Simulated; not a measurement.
**Molecular dynamics of Cs3Th2As4O16, charge -1**

Input file:

```yaml
accuracy: low
crystal:
  lattice:
    - [-3.733455, 3.733455, 9.497781]
    - [3.733455, -3.733455, 9.497781]
    - [3.733455, 3.733455, -9.497781]
  atoms:
    - { symbol: Cs, position: [0.37056011, 0.66719632, 0.77626203] }
    - { symbol: Cs, position: [0.4105947, 0.17500544, 0.84757065] }
    - { symbol: Cs, position: [0.36194251, 0.6520542, 0.2572406] }
    - { symbol: Th, position: [-0.01098966, 0.00086238, -0.00333081] }
    - { symbol: Th, position: [0.72324139, 0.27852599, 0.48591823] }
    - { symbol: As, position: [0.16466271, 0.19051184, 0.00504277] }
    - { symbol: As, position: [0.93579803, 0.45130941, 0.50497819] }
    - { symbol: As, position: [0.53160017, 0.03957179, 0.41553525] }
    - { symbol: As, position: [0.85312813, 0.8284362, 0.02056029] }
    - { symbol: O, position: [0.40751888, 0.27132728, 0.22065955] }
    - { symbol: O, position: [0.92101602, 0.25048173, 0.23835958] }
    - { symbol: O, position: [0.01486947, 0.27351548, 0.83965095] }
    - { symbol: O, position: [0.99585936, 0.69006264, 0.69660052] }
    - { symbol: O, position: [0.30763531, -0.06495316, 0.20463888] }
    - { symbol: O, position: [0.76935013, 0.59535045, 0.83962343] }
    - { symbol: O, position: [0.68847969, -0.00716454, 0.63577816] }
    - { symbol: O, position: [0.78808572, 1.03412858, 0.22046626] }
    - { symbol: O, position: [0.11278985, 0.93081139, 0.7868385] }
    - { symbol: O, position: [0.71739033, 0.43387596, 0.40607488] }
    - { symbol: O, position: [0.13743377, 0.28548758, 0.19516842] }
    - { symbol: O, position: [0.11245465, 0.40039786, 0.70331093] }
    - { symbol: O, position: [0.64719891, 0.97886536, 0.32098787] }
    - { symbol: O, position: [0.0811664, 0.88534137, 0.2185877] }
    - { symbol: O, position: [0.55889162, 0.29145958, 0.62154995] }
    - { symbol: O, position: [0.72743013, 0.81644385, 0.77881651] }
total_charge: -1
basis:
  ecutwfc: 420.0
kpoints:
  mp_grid: { grid: [1, 1, 2] }
hamiltonian:
  xc: pbe
  dispersion: d3bj
scf:
  occupations: { method: fermi_dirac, width: 0.05 }
  lower_state_search: "off"
md:
  timestep: 1
  n_steps: 170
  ensemble: nvt_langevin
  temperature: 1950.0
  initial_velocities: maxwell_boltzmann
  seed: 492199
  friction: 0.005
```

Run as:

```bash
$ dft run input.yaml --threads 1 --pin off --max-ram 3072MiB --backend cpu --events-out ev --progress --plain --runs-dir out
```

It goes on from the last frame of an earlier run, with new velocities.

Output, in part (step lines):

```
md step     0: t =     0.00 fs  T =  1872.0 K  F+E_penalty+E_count = -71989.54687417 eV  E_kin = 6.049368 eV  (13 SCF iters)
md step     1: t =     1.00 fs  T =  1878.7 K  F+E_penalty+E_count = -71989.39182172 eV  E_kin = 6.070923 eV  (10 SCF iters)
md step     2: t =     2.00 fs  T =  1777.9 K  F+E_penalty+E_count = -71989.19487027 eV  E_kin = 5.745265 eV  (10 SCF iters)
md step     3: t =     3.00 fs  T =  1746.1 K  F+E_penalty+E_count = -71988.97733906 eV  E_kin = 5.642603 eV  (10 SCF iters)
md step     4: t =     4.00 fs  T =  1724.2 K  F+E_penalty+E_count = -71988.75070500 eV  E_kin = 5.571898 eV  (10 SCF iters)
md step     5: t =     5.00 fs  T =  1623.7 K  F+E_penalty+E_count = -71988.52899625 eV  E_kin = 5.247032 eV  (7 SCF iters)
md step     6: t =     6.00 fs  T =  1542.6 K  F+E_penalty+E_count = -71988.32459198 eV  E_kin = 4.984928 eV  (7 SCF iters)
md step     7: t =     7.00 fs  T =  1531.6 K  F+E_penalty+E_count = -71988.14762746 eV  E_kin = 4.949223 eV  (7 SCF iters)
[... lines left out ...]
md step   170: t =   170.00 fs  T =  1705.3 K  F+E_penalty+E_count = -71988.65975625 eV  E_kin = 5.510643 eV  (10 SCF iters)
```

The steps, from the saved trajectory:

```
time (fs)  T (K)  potential energy less start (eV)
      0.0   1872                             0.000
      5.0   1624                             1.018
     10.0   1457                             1.692
     15.0   1519                             1.475
     20.0   1621                             1.104
     25.0   1454                             1.537
     30.0   1138                             1.969
     35.0   1523                             1.281
     40.0   1664                             0.869
     45.0   1780                             0.654
     50.0   1738                             0.591
     55.0   1860                             0.711
     60.0   1843                             0.593
     65.0   1894                             0.286
     70.0   1790                             0.660
     75.0   1731                             0.558
     80.0   1835                             0.405
     85.0   1850                             0.434
     90.0   1908                             0.170
     95.0   2037                            -0.228
    100.0   2111                            -0.284
    105.0   2022                             0.227
    110.0   1882                             0.934
    115.0   1773                             1.129
    120.0   1711                             0.987
    125.0   1650                             1.214
    130.0   1490                             1.423
    135.0   1215                             1.683
    140.0   1315                             1.473
    145.0   1581                             0.884
    150.0   1746                             0.667
    155.0   1648                             1.118
    160.0   1513                             1.145
    165.0   1629                             0.879
    170.0   1705                             0.887
```

All steps were run. The mean temperature of the second half is 12 % below the set value. A run of 0.17 ps of so small a system gives no equilibrium averages. Limits of this set-up: coarse k mesh, low accuracy level, charged cell in a uniform background, uncorrected.

Mean squared displacements from the first frame to the last, about the centre of mass: Cs 0.58 Å², Th 0.14 Å², As 0.44 Å², O 0.92 Å².

Last frame:

```xyz
25
Lattice="-3.7335 3.7335 9.4978 3.7335 -3.7335 9.4978 3.7335 3.7335 -9.4978" Properties=species:S:1:pos:R:3
Cs 3.375 1.186 2.790
Cs 1.921 4.117 -1.986
Cs 1.933 0.400 6.749
Th 0.061 -0.254 0.299
Th 0.042 3.703 4.744
As -0.164 -0.183 3.509
As 0.166 3.884 8.272
As 0.615 3.573 0.779
As 0.304 -0.079 15.429
O 0.316 1.031 4.672
O -1.161 4.174 9.323
O 3.624 2.003 -5.244
O 1.839 3.966 8.675
O -0.255 2.239 -0.047
O 2.703 3.240 4.925
O -0.206 5.061 0.336
O 1.670 -1.000 14.618
O 6.100 0.034 2.356
O 0.332 2.431 7.212
O 1.100 -0.192 2.319
O 3.659 1.356 -2.584
O 4.003 -0.068 12.075
O 4.026 -2.082 5.636
O 2.268 4.132 0.742
O 4.229 3.259 7.571
```

The run took 25 min on 1 thread of Arm Neoverse V1, on a shared host, peak memory 0.96 GiB.
